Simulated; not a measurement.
# C₂H₅O₂Si radical: single points with varied inputs, part 2 of 2

Gaussian basis; the settings change from run to run. The steps go on from the part before.

## 9. RPA/ANO-RCC-VTZP

Options: a grid of angular degree 47.

Input file in.yaml:

```yaml
crystal:
  periodic: [false, false, false]
  atoms:
    - {symbol: C, position_ang: [-0.448055, -1.644832, 0.323501]}
    - {symbol: C, position_ang: [-0.312446, -0.312440, -0.337379]}
    - {symbol: O, position_ang: [-0.994317, 0.094389, -1.242338]}
    - {symbol: O, position_ang: [0.678390, 0.430255, 0.181748]}
    - {symbol: Si, position_ang: [0.876284, 1.982797, -0.473601]}
    - {symbol: H, position_ang: [-0.650860, -1.506537, 1.387389]}
    - {symbol: H, position_ang: [0.494482, -2.189915, 0.243478]}
    - {symbol: H, position_ang: [-1.251525, -2.209733, -0.141737]}
    - {symbol: H, position_ang: [-0.344471, 2.796237, -0.234013]}
    - {symbol: H, position_ang: [2.035819, 2.508681, 0.295853]}
basis:
  gaussian: {orbitals: ANO-RCC-VTZP, final_grid: {core_spheres: 20, valence_spheres: 16, degree: 47}}
magnetization: {spin_polarized: true, initial_magnetization: 1}
hamiltonian: {xc: {name: HF}}
correlation: {method: rpa}
```

On the command line:

```bash
dft run in.yaml --threads 4 --pin off --events-out ev --progress --plain --max-ram 10444MiB
```

Standard output:

```text
Functional definition: HF
  name "HF"
  cite "Fock, Z. Phys. 61, 126 (1930) doi:10.1007/BF01340294"
  parent pbe
  exchange = exact_x
  correlation = 0
1301 factors; integrals over basis functions are off by at most 1.2e-3 eV
mean field evaluation 1: about -14095.6296 eV, gradient 3.2e1 eV
mean field evaluation 2: about -14095.7898 eV, gradient 3.2e1 eV
mean field evaluation 4: about -14100.2411 eV, gradient 3.6e0 eV
mean field evaluation 8: about -14100.3713 eV, gradient 5.0e-1 eV
mean field evaluation 16: about -14100.3755 eV, gradient 3.1e-6 eV
mean field -14100.37549121 eV, -518.1792417242 hartree, gradient 3.1e-6 eV, S^2 0.753775; 0 other end points of the search recorded, 0 dependent functions left out
9 core orbitals not correlated: weight in the atoms' cores, before any rotation towards them, 1.000 or more for the frozen orbitals, at most 0.000 for the correlated occupied ones
reference -14100.37549121 eV, -518.1792417242 hartree; 15, 14 occupied and 200, 201 virtual orbitals, 1301 factors
Total energy: -14129.15489322 eV, -519.2368652407 hartree
Relativity: scalar
```

Run time: 8 s. Hardware: 4 threads of Arm Neoverse V2, shared host; peak memory 0.68 GiB.

⟨S²⟩ 0.754.

## 10. wB97M-V/aug-cc-pVTZ

Options: charge +1, multiplicity 1, atoms shaken by 0.08 Å, density fitting with cc-pVTZ-jkfit, the search for lower states set to off.

Input file in.yaml:

```yaml
crystal:
  periodic: [false, false, false]
  atoms:
    - {symbol: C, position_ang: [-0.431869, -1.620301, 0.414951]}
    - {symbol: C, position_ang: [-0.405784, -0.077961, -0.448584]}
    - {symbol: O, position_ang: [-0.963579, 0.076601, -1.399190]}
    - {symbol: O, position_ang: [0.789547, 0.487041, 0.116975]}
    - {symbol: Si, position_ang: [0.901352, 1.906401, -0.387559]}
    - {symbol: H, position_ang: [-0.656576, -1.461219, 1.379812]}
    - {symbol: H, position_ang: [0.476910, -2.121122, 0.235041]}
    - {symbol: H, position_ang: [-1.239152, -2.202294, -0.092439]}
    - {symbol: H, position_ang: [-0.406193, 2.855921, -0.097765]}
    - {symbol: H, position_ang: [2.071931, 2.572965, 0.249508]}
basis:
  gaussian: {orbitals: aug-cc-pVTZ, fitting: {mean_field: cc-pVTZ-jkfit}}
total_charge: 1
hamiltonian: {xc: {name: wB97M-V}}
scf: {lower_state_search: off}
output: {forces: true}
```

Launched as before.

Standard output:

```text
Functional definition: wB97M-V
  name "wB97M-V"
  cite "Mardirossian & Head-Gordon, J. Chem. Phys. 144, 214110 (2016) doi:10.1063/1.4952647"
  cite "Becke, J. Chem. Phys. 107, 8554 (1997) doi:10.1063/1.475007"
  cite "Vydrov & Van Voorhis, J. Chem. Phys. 133, 244103 (2010) doi:10.1063/1.3521275"
  # Of w^i u^j: cxij and so on, Table III.
  parameter omega = 0.3/bohr
  parameter cx = 0.15
  parameter cx01 = 1.007
  parameter cx10 = 0.259
  parameter css00 = 0.443
  parameter css04 = -1.437
  parameter css10 = -4.535
  parameter css20 = -3.390
  parameter css43 = 4.278
  parameter cos00 = 1.000
  parameter cos10 = 1.358
  parameter cos20 = 2.924
  parameter cos21 = -8.812
  parameter cos60 = -1.390
  parameter cos61 = 9.142
  parameter b = 6.0
  parameter c = 0.01
  gx(w, u) = 1 - cx + cx01*u + cx10*w
  gss(w, u) = css00 + css04*u^4 + css10*w + css20*w^2 + css43*w^4*u^3
  gos(w, u) = cos00 + cos10*w + (cos20 + cos21*u)*w^2 + (cos60 + cos61*u)*w^6
  exchange = spin_sum(e_x_unif_sr(omega)*gx(b97_w, b97_u_x)) + cx*exact_x_sr(omega) + exact_x_lr(omega)
  correlation = spin_sum(e_c_pw_mod_same_spin*gss(b97_w, b97_u_same))
      + integral(e_c_pw_mod_opposite_spin*gos(b97_w_opposite, b97_u_opposite)) + vv10(b, c)
these checks for a lower state are left out or cut short: stability, starts, cluster_reference, orbital_swaps, neighbouring_geometries, increment
587 factors; integrals over basis functions are off by at most 7.5e-1 eV
587 factors; integrals over basis functions are off by at most 7.2e-3 eV
mean field evaluation 1: about -14104.5733 eV, gradient 8.4e1 eV
mean field evaluation 2: about -14102.7488 eV, gradient 9.1e1 eV
mean field evaluation 4: about -14116.5347 eV, gradient 4.7e0 eV
mean field evaluation 8: about -14116.5824 eV, gradient 4.3e-1 eV
mean field evaluation 16: about -14116.5836 eV, gradient 9.3e-4 eV
mean field -14116.58362167 eV, -518.7748795323 hartree, gradient 1.4e-6 eV, S^2 0.000000; 0 other end points of the search recorded, 0 dependent functions left out
the calculation of the forces begins
reference -14116.58368617 eV, -518.7748819026 hartree; 23, 23 occupied and 326, 326 virtual orbitals, 587 factors
Total energy: -14116.58368617 eV, -518.7748819026 hartree
Atom 0 at    -0.431869    -1.620301     0.414951 Å, force    -2.115801     1.957032    -5.053805 eV/Å
Atom 1 at    -0.405784    -0.077961    -0.448584 Å, force     2.785064    -9.715543     8.554133 eV/Å
Atom 2 at    -0.963579     0.076601    -1.399190 Å, force    -2.554388     3.552363    -6.002208 eV/Å
Atom 3 at     0.789547     0.487041     0.116975 Å, force    -0.560280    -2.826166    -0.745194 eV/Å
Atom 4 at     0.901352     1.906401    -0.387559 Å, force    -0.593078     7.563461     1.877321 eV/Å
Atom 5 at    -0.656576    -1.461219     1.379812 Å, force    -0.549859     0.519890     3.411111 eV/Å
Atom 6 at     0.476910    -2.121122     0.235041 Å, force     1.291810    -0.101199    -0.107618 eV/Å
Atom 7 at    -1.239152    -2.202294    -0.092439 Å, force     0.564140     0.609737     0.520803 eV/Å
Atom 8 at    -0.406193     2.855921    -0.097765 Å, force     1.474280    -1.381583    -1.391096 eV/Å
Atom 9 at     2.071931     2.572965     0.249508 Å, force     0.258113    -0.177992    -1.063448 eV/Å
Dipole moment:     0.517287     0.802750     0.021445 e Å
Checks for a lower state left out: stability, starts, cluster_reference, orbital_swaps, neighbouring_geometries, increment
```

Wall time 11 s (4 threads of Arm Neoverse V2, shared host); peak memory 1 GiB.

Largest force 13.241 eV/Å.

## 11. The runs in one table

| level | charge | multiplicity | geometry | functions | energy (eV) | time |
| --- | --- | --- | --- | --- | --- | --- |
| LC-wPBE/aug-cc-pVDZ | 0 | 2 | shaken | 164 | -14121.116 | 3.9 s |
| B97/ANO-RCC-VTZP | 0 | 2 | relaxed | 224 | -14147.226 | 16 s |
| SVWN5/def2-TZVP | 0 | 2 | relaxed, point charge | 191 | -14049.714 | 1.3 s |
| B2PLYP/def2-TZVPD | 0 | 2 | shaken | 242 | -14106.173 | 32 s |
| r2SCAN0/6-31++G** | 0 | 2 | shaken | 129 | -14121.653 | 6 s |
| PBE0/aug-cc-pVTZ | 0 | 2 | relaxed | 349 | -14119.520 | 15 s |
| PBE0/cc-pVTZ-DK | 0 | 2 | relaxed | 224 | -14139.639 | 5.5 s |
| RPA/ANO-RCC-VTZP | 0 | 2 | relaxed | 224 | -14129.155 | 8 s |
| wB97M-V/aug-cc-pVTZ | 1 | 1 | shaken | 349 | -14116.584 | 11 s |

## 12. Summary of results

What follows sums up all 2 parts.

| quantity | value |
| --- | --- |
| runs | 9 |
| quickest | SVWN5/def2-TZVP, 1.3 s |
| slowest | B2PLYP/def2-TZVPD, 32 s |
| spread of total energies, same state and geometry | 27.7 eV |
| dipole, same state and geometry | 1.87 to 1.92 D |

B2PLYP/def2-TZVPD took 25 times as long as SVWN5/def2-TZVP. The jobs differ in tasks and options as well as level. The totals spread over 28 eV; they can't be compared across methods or bases. Some of these runs are scalar-relativistic and others not, which shifts the totals of all-electron atoms past neon by eV; core potentials, where a basis has them, take the core out of the total altogether. At the PBE0-D4/def2-TZVP geometry and in the same state, runs without warnings or point charges leave forces up to 0.20 eV/Å (PBE0/cc-pVTZ-DK), against 85.1 eV/Å where the atoms were moved.
